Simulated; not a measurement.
# ClH₂OSSi radical: single points with varied inputs

Aim: run ClH₂OSSi radical under a spread of inputs, and see what each costs and gives.

The runs use an electronic-structure code, Gaussian basis; the settings change from run to run.

## (1) The relaxed structure

The structure was relaxed beforehand with PBE0-D4 in a triple-zeta def2 set.

6 atoms, charge 0, spin multiplicity 2.

Atoms are counted from 1 here; the program's logs count them from 0.

Bond lengths: O1–Si2 1.627 Å, O1–H5 0.960 Å, Si2–S3 2.113 Å, Si2–Cl4 2.054 Å, Si2–H6 1.471 Å. Angles: Si2–O1–H5 117.9°, O1–Si2–S3 113.5°, O1–Si2–Cl4 112.7°, O1–Si2–H6 105.3°, S3–Si2–Cl4 101.4°, S3–Si2–H6 115.0°, Cl4–Si2–H6 109.2°.

## (2) wB97M-V/cc-pVDZ

File in.yaml:

```yaml
crystal:
  periodic: [false, false, false]
  atoms:
    - {symbol: O, position_ang: [-1.095110, 0.265840, -0.773168]}
    - {symbol: Si, position_ang: [0.366332, 0.061960, -0.087040]}
    - {symbol: S, position_ang: [0.499569, 0.863927, 1.863232]}
    - {symbol: Cl, position_ang: [0.813211, -1.913404, 0.256287]}
    - {symbol: H, position_ang: [-1.870183, 0.042250, -0.252723]}
    - {symbol: H, position_ang: [1.328181, 0.615327, -1.052687]}
basis:
  gaussian: {orbitals: cc-pVDZ}
magnetization: {spin_polarized: true, initial_magnetization: 1}
hamiltonian: {xc: {name: wB97M-V}}
output: {forces: true}
```

Run with:

```sh
> dft run in.yaml --threads 4 --pin off --events-out ev --progress --plain --max-ram 10444MiB
```

Standard output, cut to the lines that bear on the results:

```text
Functional definition: wB97M-V
  name "wB97M-V"
  cite "Mardirossian & Head-Gordon, J. Chem. Phys. 144, 214110 (2016) doi:10.1063/1.4952647"
  cite "Becke, J. Chem. Phys. 107, 8554 (1997) doi:10.1063/1.475007"
  cite "Vydrov & Van Voorhis, J. Chem. Phys. 133, 244103 (2010) doi:10.1063/1.3521275"
  # Of w^i u^j: cxij and so on, Table III.
[...]
  gx(w, u) = 1 - cx + cx01*u + cx10*w
  gss(w, u) = css00 + css04*u^4 + css10*w + css20*w^2 + css43*w^4*u^3
  gos(w, u) = cos00 + cos10*w + (cos20 + cos21*u)*w^2 + (cos60 + cos61*u)*w^6
[...]
      + integral(e_c_pw_mod_opposite_spin*gos(b97_w_opposite, b97_u_opposite)) + vv10(b, c)
786 factors; integrals over basis functions are off by at most 9.7e-4 eV
219 factors; integrals over basis functions are off by at most 6.0e-6 eV
[...]
mean field -33315.25992199 eV, -1224.3132202389 hartree, gradient 7.8e-6 eV, S^2 0.751877; 2 other end points of the search recorded, 0 dependent functions left out
[...]
reference -33315.25995667 eV, -1224.3132215134 hartree; 29, 28 occupied and 49, 50 virtual orbitals, 786 factors
Total energy: -33315.25995667 eV, -1224.3132215134 hartree
Atom 0 at    -1.095110     0.265840    -0.773168 Å, force    -0.899252     0.233550    -0.747876 eV/Å
Atom 1 at     0.366332     0.061960    -0.087040 Å, force     0.976719     0.245191     0.121323 eV/Å
Atom 2 at     0.499569     0.863927     1.863232 Å, force     0.023299     0.182636     0.413336 eV/Å
Atom 3 at     0.813211    -1.913404     0.256287 Å, force     0.117686    -0.604474     0.084500 eV/Å
Atom 4 at    -1.870183     0.042250    -0.252723 Å, force    -0.260778    -0.085443     0.188983 eV/Å
Atom 5 at     1.328181     0.615327    -1.052687 Å, force     0.042326     0.028540    -0.060265 eV/Å
Dipole moment:    -0.250456     0.099526    -0.006057 e Å
```

Run time: 5.5 s. Hardware: 4 threads of AMD EPYC 9R45, shared host; peak memory 0.43 GiB.

Largest force 1.193 eV/Å, dipole 1.29 D, ⟨S²⟩ 0.752.

## (3) wB97X/6-31G*

This run has density fitting with def2-universal-jkfit, a grid of angular degree 47, the search for lower states set to off.

Changes to in.yaml since step 2:

```diff
@@ -10,5 +10,5 @@
 basis:
-  gaussian: {orbitals: cc-pVDZ}
+  gaussian: {orbitals: "6-31G*", fitting: {mean_field: def2-universal-jkfit}, final_grid: {core_spheres: 20, valence_spheres: 16, degree: 47}}
 magnetization: {spin_polarized: true, initial_magnetization: 1}
-hamiltonian: {xc: {name: wB97M-V}}
-output: {forces: true}
+hamiltonian: {xc: {name: wB97X}}
+scf: {lower_state_search: off}
```

Launched as before.

Standard output, cut to the lines that bear on the results:

```text
Functional definition: wB97X
  name "wB97X"
  cite "Chai & Head-Gordon, J. Chem. Phys. 128, 084106 (2008) doi:10.1063/1.2834918"
  cite "Becke, J. Chem. Phys. 107, 8554 (1997) doi:10.1063/1.475007"
[...]
  # The coefficients of nought are those of the uniform gas.
[...]
      + exact_x_lr(omega)
[...]
      + integral(e_c_pw_opposite_spin*poly(b97_u_opposite, 1, cos1, cos2, cos3, cos4))
[...]
497 factors; integrals over basis functions are off by at most 9.0e-2 eV
497 factors; integrals over basis functions are off by at most 3.6e-7 eV
[...]
mean field -33314.99708732 eV, -1224.3035612430 hartree, gradient 5.4e-6 eV, S^2 0.753362; 0 other end points of the search recorded, 0 dependent functions left out
reference -33314.99706148 eV, -1224.3035602934 hartree; 29, 28 occupied and 47, 48 virtual orbitals, 497 factors
Total energy: -33314.99706148 eV, -1224.3035602934 hartree
Checks for a lower state left out: stability, starts, cluster_reference, orbital_swaps, neighbouring_geometries, increment
```

Run time: 0.91 s. Hardware: 4 threads of AMD EPYC 9R45, shared host.

⟨S²⟩ 0.753.

## (4) wB97X-V/def2-mTZVPP

Options: finite nuclei, the search for lower states set to off.

Changes to in.yaml since step 3:

```diff
@@ -10,5 +10,6 @@
 basis:
-  gaussian: {orbitals: "6-31G*", fitting: {mean_field: def2-universal-jkfit}, final_grid: {core_spheres: 20, valence_spheres: 16, degree: 47}}
+  gaussian: {orbitals: def2-mTZVPP, nuclear_model: gaussian}
 magnetization: {spin_polarized: true, initial_magnetization: 1}
-hamiltonian: {xc: {name: wB97X}}
+hamiltonian: {xc: {name: wB97X-V}}
 scf: {lower_state_search: off}
+output: {forces: true}
```

The command is unchanged.

Standard output, cut to the lines that bear on the results:

```text
Functional definition: wB97X-V
  name "wB97X-V"
  cite "Mardirossian & Head-Gordon, Phys. Chem. Chem. Phys. 16, 9904 (2014) doi:10.1039/C3CP54374A"
  cite "Becke, J. Chem. Phys. 107, 8554 (1997) doi:10.1063/1.475007"
  cite "Vydrov & Van Voorhis, J. Chem. Phys. 133, 244103 (2010) doi:10.1063/1.3521275"
[...]
      + integral(e_c_pw_opposite_spin*poly(b97_u_opposite, cos0, cos1)) + vv10(b, c)
[...]
1045 factors; integrals over basis functions are off by at most 6.6e-4 eV
304 factors; integrals over basis functions are off by at most 8.3e-6 eV
[...]
mean field -33313.58576829 eV, -1224.2516962253 hartree, gradient 5.6e-6 eV, S^2 0.753249; 0 other end points of the search recorded, 0 dependent functions left out
[...]
reference -33313.58576683 eV, -1224.2516961714 hartree; 29, 28 occupied and 86, 87 virtual orbitals, 1045 factors
Total energy: -33313.58576683 eV, -1224.2516961714 hartree
Atom 0 at    -1.095110     0.265840    -0.773168 Å, force    -0.160199     0.036683    -0.119478 eV/Å
Atom 1 at     0.366332     0.061960    -0.087040 Å, force     0.329314     0.108561    -0.168498 eV/Å
Atom 2 at     0.499569     0.863927     1.863232 Å, force    -0.007373     0.101530     0.171516 eV/Å
Atom 3 at     0.813211    -1.913404     0.256287 Å, force     0.024829    -0.204015     0.010015 eV/Å
Atom 4 at    -1.870183     0.042250    -0.252723 Å, force    -0.156287    -0.022225     0.045374 eV/Å
Atom 5 at     1.328181     0.615327    -1.052687 Å, force    -0.030283    -0.020534     0.061071 eV/Å
Dipole moment:    -0.212641     0.090911    -0.001839 e Å
Checks for a lower state left out: stability, starts, cluster_reference, orbital_swaps, neighbouring_geometries, increment
```

Run time: 2.6 s. Hardware: 4 threads of AMD EPYC 9R45, shared host.

Largest force 0.386 eV/Å, dipole 1.11 D, ⟨S²⟩ 0.753.

## (5) CCSD/cc-pVTZ

Set apart from the defaults: atoms shaken by 0.03 Å, a point charge of 1.00 e beside it, correlated electrons set to all.

File in.yaml:

```yaml
crystal:
  periodic: [false, false, false]
  atoms:
    - {symbol: O, position_ang: [-1.133986, 0.244412, -0.771306]}
    - {symbol: Si, position_ang: [0.380204, 0.108497, -0.048510]}
    - {symbol: S, position_ang: [0.499214, 0.846254, 1.819235]}
    - {symbol: Cl, position_ang: [0.762524, -1.880039, 0.306019]}
    - {symbol: H, position_ang: [-1.821902, 0.002167, -0.219372]}
    - {symbol: H, position_ang: [1.329499, 0.537456, -1.176380]}
basis:
  gaussian: {orbitals: cc-pVTZ, point_charges: [{charge: 1.00, position_ang: [4.651, 0.314, 0.327]}]}
magnetization: {spin_polarized: true, initial_magnetization: 1}
hamiltonian: {xc: {name: HF}}
correlation: {method: ccsd, electrons: all}
```

Launched as before.

Standard output, cut to the lines that bear on the results:

```text
Functional definition: HF
  name "HF"
  cite "Fock, Z. Phys. 61, 126 (1930) doi:10.1007/BF01340294"
  parent pbe
[...]
942 factors; integrals over basis functions are off by at most 8.4e-4 eV
[...]
mean field -33257.27095667 eV, -1222.1821650696 hartree, gradient 7.8e-6 eV, S^2 0.762330; 6 other end points of the search recorded, 0 dependent functions left out
determinant -33257.27095667 eV, -1222.1821650696 hartree, with singles and doubles -33281.01927966 eV, -1223.0548998423 hartree
determinant -33256.89000045 eV, -1222.1681651869 hartree, with singles and doubles -33280.63964008 eV, -1223.0409483452 hartree
determinant -33257.27095667 eV, -1222.1821650696 hartree, with singles and doubles -33280.95879545 eV, -1223.0526770886 hartree
determinant -33256.89000045 eV, -1222.1681651869 hartree, with singles and doubles -33280.57823284 eV, -1223.0386916707 hartree
reference -33257.27095667 eV, -1222.1821650696 hartree; 29, 28 occupied and 131, 132 virtual orbitals, 942 factors
second order -22.58975685 eV of doubles, -0.00000000 eV of singles
cycle   1  -23.68783859 eV  change    1.9e-7 eV  update   2.4e-6
Total energy: -33280.95879526 eV, -1223.0526770816 hartree
```

Run time: 4.8 min. Hardware: 4 threads of AMD EPYC 9R45, shared host; peak memory 6.8 GiB.

⟨S²⟩ 0.762, T1 0.010.

## (6) PBE/6-31G*

Options: atoms shaken by 0.15 Å, density fitting with cc-pVTZ-jkfit, finite nuclei.

File in.yaml:

```yaml
crystal:
  periodic: [false, false, false]
  atoms:
    - {symbol: O, position_ang: [-1.189458, 0.294611, -0.845462]}
    - {symbol: Si, position_ang: [0.173353, 0.073190, -0.064128]}
    - {symbol: S, position_ang: [0.368549, 0.774405, 2.211739]}
    - {symbol: Cl, position_ang: [1.022548, -1.843223, 0.135410]}
    - {symbol: H, position_ang: [-1.849278, 0.117472, -0.237660]}
    - {symbol: H, position_ang: [1.134987, 0.578083, -1.164889]}
basis:
  gaussian: {orbitals: "6-31G*", fitting: {mean_field: cc-pVTZ-jkfit}, nuclear_model: gaussian}
magnetization: {spin_polarized: true, initial_magnetization: 1}
hamiltonian: {xc: {name: PBE}}
output: {forces: true}
```

The command is unchanged.

Standard output, cut to the lines that bear on the results:

```text
Functional definition: PBE
  name "PBE"
  cite "Perdew, Burke & Ernzerhof, Phys. Rev. Lett. 77, 3865 (1996) doi:10.1103/PhysRevLett.77.3865"
  parent pbe
[...]
502 factors; integrals over basis functions are off by at most 1.9e-1 eV
[...]
mean field -33298.79774444 eV, -1223.7082463725 hartree, gradient 7.3e-6 eV, S^2 0.752983; 4 other end points of the search recorded, 0 dependent functions left out
[...]
reference -33298.79777793 eV, -1223.7082476033 hartree; 29, 28 occupied and 47, 48 virtual orbitals, 502 factors
Total energy: -33298.79777793 eV, -1223.7082476033 hartree
Atom 0 at    -1.189458     0.294611    -0.845462 Å, force     0.178993     0.704135    -2.473717 eV/Å
Atom 1 at     0.173353     0.073190    -0.064128 Å, force     4.792216     0.434427     1.432325 eV/Å
Atom 2 at     0.368549     0.774405     2.211739 Å, force    -0.398110    -0.598524    -2.290035 eV/Å
Atom 3 at     1.022548    -1.843223     0.135410 Å, force    -0.523721    -0.053219     0.239729 eV/Å
Atom 4 at    -1.849278     0.117472    -0.237660 Å, force    -3.703331    -0.675274     2.086846 eV/Å
Atom 5 at     1.134987     0.578083    -1.164889 Å, force    -0.346047     0.188455     1.004852 eV/Å
Dipole moment:    -0.411246     0.123655    -0.053871 e Å
```

Run time: 0.65 s. Hardware: 4 threads of AMD EPYC 9R45, shared host.

Largest force 5.021 eV/Å, dipole 2.08 D, ⟨S²⟩ 0.753.

## (7) BLYP/def2-mTZVPP

Set apart from the defaults: multiplicity 4, restricted open-shell orbitals, finite nuclei, D3(BJ) dispersion, the search for lower states set to full.

File in.yaml:

```yaml
crystal:
  periodic: [false, false, false]
  atoms:
    - {symbol: O, position_ang: [-1.095110, 0.265840, -0.773168]}
    - {symbol: Si, position_ang: [0.366332, 0.061960, -0.087040]}
    - {symbol: S, position_ang: [0.499569, 0.863927, 1.863232]}
    - {symbol: Cl, position_ang: [0.813211, -1.913404, 0.256287]}
    - {symbol: H, position_ang: [-1.870183, 0.042250, -0.252723]}
    - {symbol: H, position_ang: [1.328181, 0.615327, -1.052687]}
basis:
  gaussian: {orbitals: def2-mTZVPP, nuclear_model: gaussian}
magnetization: {spin_polarized: false, initial_magnetization: 3}
hamiltonian: {xc: {name: BLYP}, dispersion: d3bj}
scf: {lower_state_search: full}
output: {forces: true}
```

Launched as before.

Standard output, cut to the lines that bear on the results:

```text
Functional definition: BLYP
  name "BLYP"
  cite "Becke, Phys. Rev. A 38, 3098 (1988) doi:10.1103/PhysRevA.38.3098"
  cite "Lee, Yang & Parr, Phys. Rev. B 37, 785 (1988) doi:10.1103/PhysRevB.37.785"
[...]
1021 factors; their error is unknown
[...]
mean field -33312.19079758 eV, -1224.2004319971 hartree, gradient 3.9e-6 eV, S^2 3.750000; 15 other end points of the search recorded, 0 dependent functions left out
[...]
reference -33312.19113203 eV, -1224.2004442879 hartree; 30, 27 occupied and 85, 88 virtual orbitals, 1021 factors
Total energy: -33312.57215005 eV, -1224.2144464419 hartree
Atom 0 at    -1.095110     0.265840    -0.773168 Å, force    -1.517761     0.850403    -2.385253 eV/Å
Atom 1 at     0.366332     0.061960    -0.087040 Å, force    -0.383839    -0.196325    -3.001081 eV/Å
Atom 2 at     0.499569     0.863927     1.863232 Å, force     0.905849     2.098932     5.177170 eV/Å
Atom 3 at     0.813211    -1.913404     0.256287 Å, force     1.025270    -2.504281     0.349828 eV/Å
Atom 4 at    -1.870183     0.042250    -0.252723 Å, force    -0.863483    -0.372614     0.531194 eV/Å
Atom 5 at     1.328181     0.615327    -1.052687 Å, force     0.833965     0.123886    -0.671858 eV/Å
Dipole moment:    -0.079724     0.159899     0.218623 e Å
```

It took 5.5 s on 4 threads of AMD EPYC 9R45, shared host.

Largest force 5.659 eV/Å, dipole 1.36 D.

## (8) r2SCAN/x2c-TZVPPall

Set apart from the defaults: a point charge of -1.00 e beside it.

Changes to in.yaml since step 7:

```diff
@@ -10,6 +10,5 @@
 basis:
-  gaussian: {orbitals: def2-mTZVPP, nuclear_model: gaussian}
-magnetization: {spin_polarized: false, initial_magnetization: 3}
-hamiltonian: {xc: {name: BLYP}, dispersion: d3bj}
-scf: {lower_state_search: full}
+  gaussian: {orbitals: x2c-TZVPPall, point_charges: [{charge: -1.00, position_ang: [6.055, 0.515, 0.705]}]}
+magnetization: {spin_polarized: true, initial_magnetization: 1}
+hamiltonian: {xc: {name: r2SCAN}}
 output: {forces: true}
```

Launched as before.

Standard output, cut to the lines that bear on the results:

```text
Functional definition: r2SCAN
  name "r2SCAN"
  cite "Furness, Kaplan, Ning, Perdew & Sun, J. Phys. Chem. Lett. 11, 8208 (2020) doi:10.1021/acs.jpclett.0c02405"
  cite "Furness, Kaplan, Ning, Perdew & Sun, J. Phys. Chem. Lett. 11, 9248 (2020) doi:10.1021/acs.jpclett.0c03077"
  parent r2scan
[...]
1160 factors; their error is unknown
[...]
mean field -33402.67837499 eV, -1227.5257891321 hartree, gradient 3.4e-6 eV, S^2 0.756908; 3 other end points of the search recorded, 0 dependent functions left out
[...]
reference -33402.67838544 eV, -1227.5257895161 hartree; 29, 28 occupied and 156, 157 virtual orbitals, 1160 factors
Total energy: -33402.67838544 eV, -1227.5257895161 hartree
Relativity: scalar
Atom 0 at    -1.095110     0.265840    -0.773168 Å, force    -0.368833     0.051946    -0.178879 eV/Å
Atom 1 at     0.366332     0.061960    -0.087040 Å, force     0.577124     0.121086     0.142770 eV/Å
Atom 2 at     0.499569     0.863927     1.863232 Å, force    -0.102547    -0.007855    -0.011877 eV/Å
Atom 3 at     0.813211    -1.913404     0.256287 Å, force    -0.043232    -0.111808     0.001575 eV/Å
Atom 4 at    -1.870183     0.042250    -0.252723 Å, force     0.057632    -0.011501     0.041060 eV/Å
Atom 5 at     1.328181     0.615327    -1.052687 Å, force    -0.103586    -0.042605     0.017677 eV/Å
Dipole moment:    -0.044772     0.070354     0.002330 e Å
```

Run time: 4.8 s. Hardware: 4 threads of AMD EPYC 9R45, shared host; peak memory 0.52 GiB.

Largest force 0.607 eV/Å, dipole 0.40 D, ⟨S²⟩ 0.757.

## (9) LC-wPBE/6-31++G**

This run has density fitting with def2-universal-jkfit, high accuracy, the search for lower states set to light.

Changes to in.yaml since step 8:

```diff
@@ -10,5 +10,6 @@
 basis:
-  gaussian: {orbitals: x2c-TZVPPall, point_charges: [{charge: -1.00, position_ang: [6.055, 0.515, 0.705]}]}
+  gaussian: {orbitals: "6-31++G**", fitting: {mean_field: def2-universal-jkfit}}
 magnetization: {spin_polarized: true, initial_magnetization: 1}
-hamiltonian: {xc: {name: r2SCAN}}
-output: {forces: true}
+hamiltonian: {xc: {name: LC-wPBE}}
+accuracy: high
+scf: {lower_state_search: light}
```

Same command.

Standard output, cut to the lines that bear on the results:

```text
Functional definition: LC-wPBE
  name "LC-wPBE"
  cite "Vydrov & Scuseria, J. Chem. Phys. 125, 234109 (2006) doi:10.1063/1.2409292"
  cite "Heyd & Scuseria, J. Chem. Phys. 120, 7274 (2004) doi:10.1063/1.1668634"
  cite "Ernzerhof & Perdew, J. Chem. Phys. 109, 3313 (1998) doi:10.1063/1.476928"
  cite "Perdew, Burke & Ernzerhof, Phys. Rev. Lett. 77, 3865 (1996) doi:10.1103/PhysRevLett.77.3865"
  parent pbe
[...]
497 factors; integrals over basis functions are off by at most 3.2e-1 eV
497 factors; integrals over basis functions are off by at most 2.0e-4 eV
[...]
mean field -33305.86531987 eV, -1223.9679749787 hartree, gradient 7.2e-8 eV, S^2 0.753421; 2 other end points of the search recorded, 0 dependent functions left out
reference -33305.86531987 eV, -1223.9679749787 hartree; 29, 28 occupied and 71, 72 virtual orbitals, 497 factors
Total energy: -33305.86531987 eV, -1223.9679749787 hartree
```

Run time: 2.6 s. Hardware: 4 threads of AMD EPYC 9R45, shared host.

⟨S²⟩ 0.753.

## (10) RPA/cc-pVDZ

Options: correlated electrons set to outside_noble_gas.

Changes to in.yaml since step 9:

```diff
@@ -10,6 +10,5 @@
 basis:
-  gaussian: {orbitals: "6-31++G**", fitting: {mean_field: def2-universal-jkfit}}
+  gaussian: {orbitals: cc-pVDZ}
 magnetization: {spin_polarized: true, initial_magnetization: 1}
-hamiltonian: {xc: {name: LC-wPBE}}
-accuracy: high
-scf: {lower_state_search: light}
+hamiltonian: {xc: {name: HF}}
+correlation: {method: rpa, electrons: outside_noble_gas}
```

Same command.

Standard output:

```text
Functional definition: HF
  name "HF"
  cite "Fock, Z. Phys. 61, 126 (1930) doi:10.1007/BF01340294"
  parent pbe
  exchange = exact_x
  correlation = 0
786 factors; integrals over basis functions are off by at most 9.7e-4 eV
mean field evaluation 1: about -33252.5065 eV, gradient 2.3e1 eV
mean field evaluation 2: about -33252.5140 eV, gradient 2.3e1 eV
mean field evaluation 4: about -33255.0617 eV, gradient 2.1e0 eV
mean field evaluation 8: about -33255.1263 eV, gradient 1.5e-1 eV
mean field evaluation 16: about -33254.9312 eV, gradient 3.6e0 eV
mean field evaluation 32: about -33255.0970 eV, gradient 1.5e0 eV
mean field -33255.12657902 eV, -1222.1033606447 hartree, gradient 3.2e-6 eV, S^2 0.758353; 4 other end points of the search recorded, 0 dependent functions left out
16 core orbitals not correlated: weight in the atoms' cores, before any rotation towards them, 1.000 or more for the frozen orbitals, at most 0.000 for the correlated occupied ones
reference -33255.12657902 eV, -1222.1033606447 hartree; 13, 12 occupied and 49, 50 virtual orbitals, 786 factors
Total energy: -33271.08484000 eV, -1222.6898159188 hartree
```

Wall time 0.75 s (4 threads of AMD EPYC 9R45, shared host).

⟨S²⟩ 0.758.

## (11) The runs in one table

```
              level  charge  multiplicity               geometry  functions  energy (eV)     time
    wB97M-V/cc-pVDZ       0             2                relaxed         78   -33315.260    5.5 s
       wB97X/6-31G*       0             2                relaxed         76   -33314.997   0.91 s
wB97X-V/def2-mTZVPP       0             2                relaxed        115   -33313.586    2.6 s
       CCSD/cc-pVTZ       0             2   shaken, point charge        160   -33280.959  4.8 min
         PBE/6-31G*       0             2                 shaken         76   -33298.798   0.65 s
   BLYP/def2-mTZVPP       0             4                relaxed        115   -33312.572    5.5 s
r2SCAN/x2c-TZVPPall       0             2  relaxed, point charge        185   -33402.678    4.8 s
  LC-wPBE/6-31++G**       0             2                relaxed        100   -33305.865    2.6 s
        RPA/cc-pVDZ       0             2                relaxed         78   -33271.085   0.75 s
```

## (12) Summary of results

| quantity | value |
| --- | --- |
| runs | 9 |
| quickest | PBE/6-31G*, 0.65 s |
| slowest | CCSD/cc-pVTZ, 4.8 min |
| spread of total energies, same state and geometry | 44.2 eV |
| dipole, same state and geometry | 1.11 to 1.29 D |

**Reading.** Run time spans a factor of 439, from PBE/6-31G* to CCSD/cc-pVTZ. The jobs differ in tasks and options as well as level. The totals spread over 44 eV; they can't be compared across methods or bases. At the PBE0-D4/def2-TZVP geometry and in the same state, the sound runs without point charges leave forces up to 1.19 eV/Å (wB97M-V/cc-pVDZ), against 5.0 eV/Å where the atoms were moved.
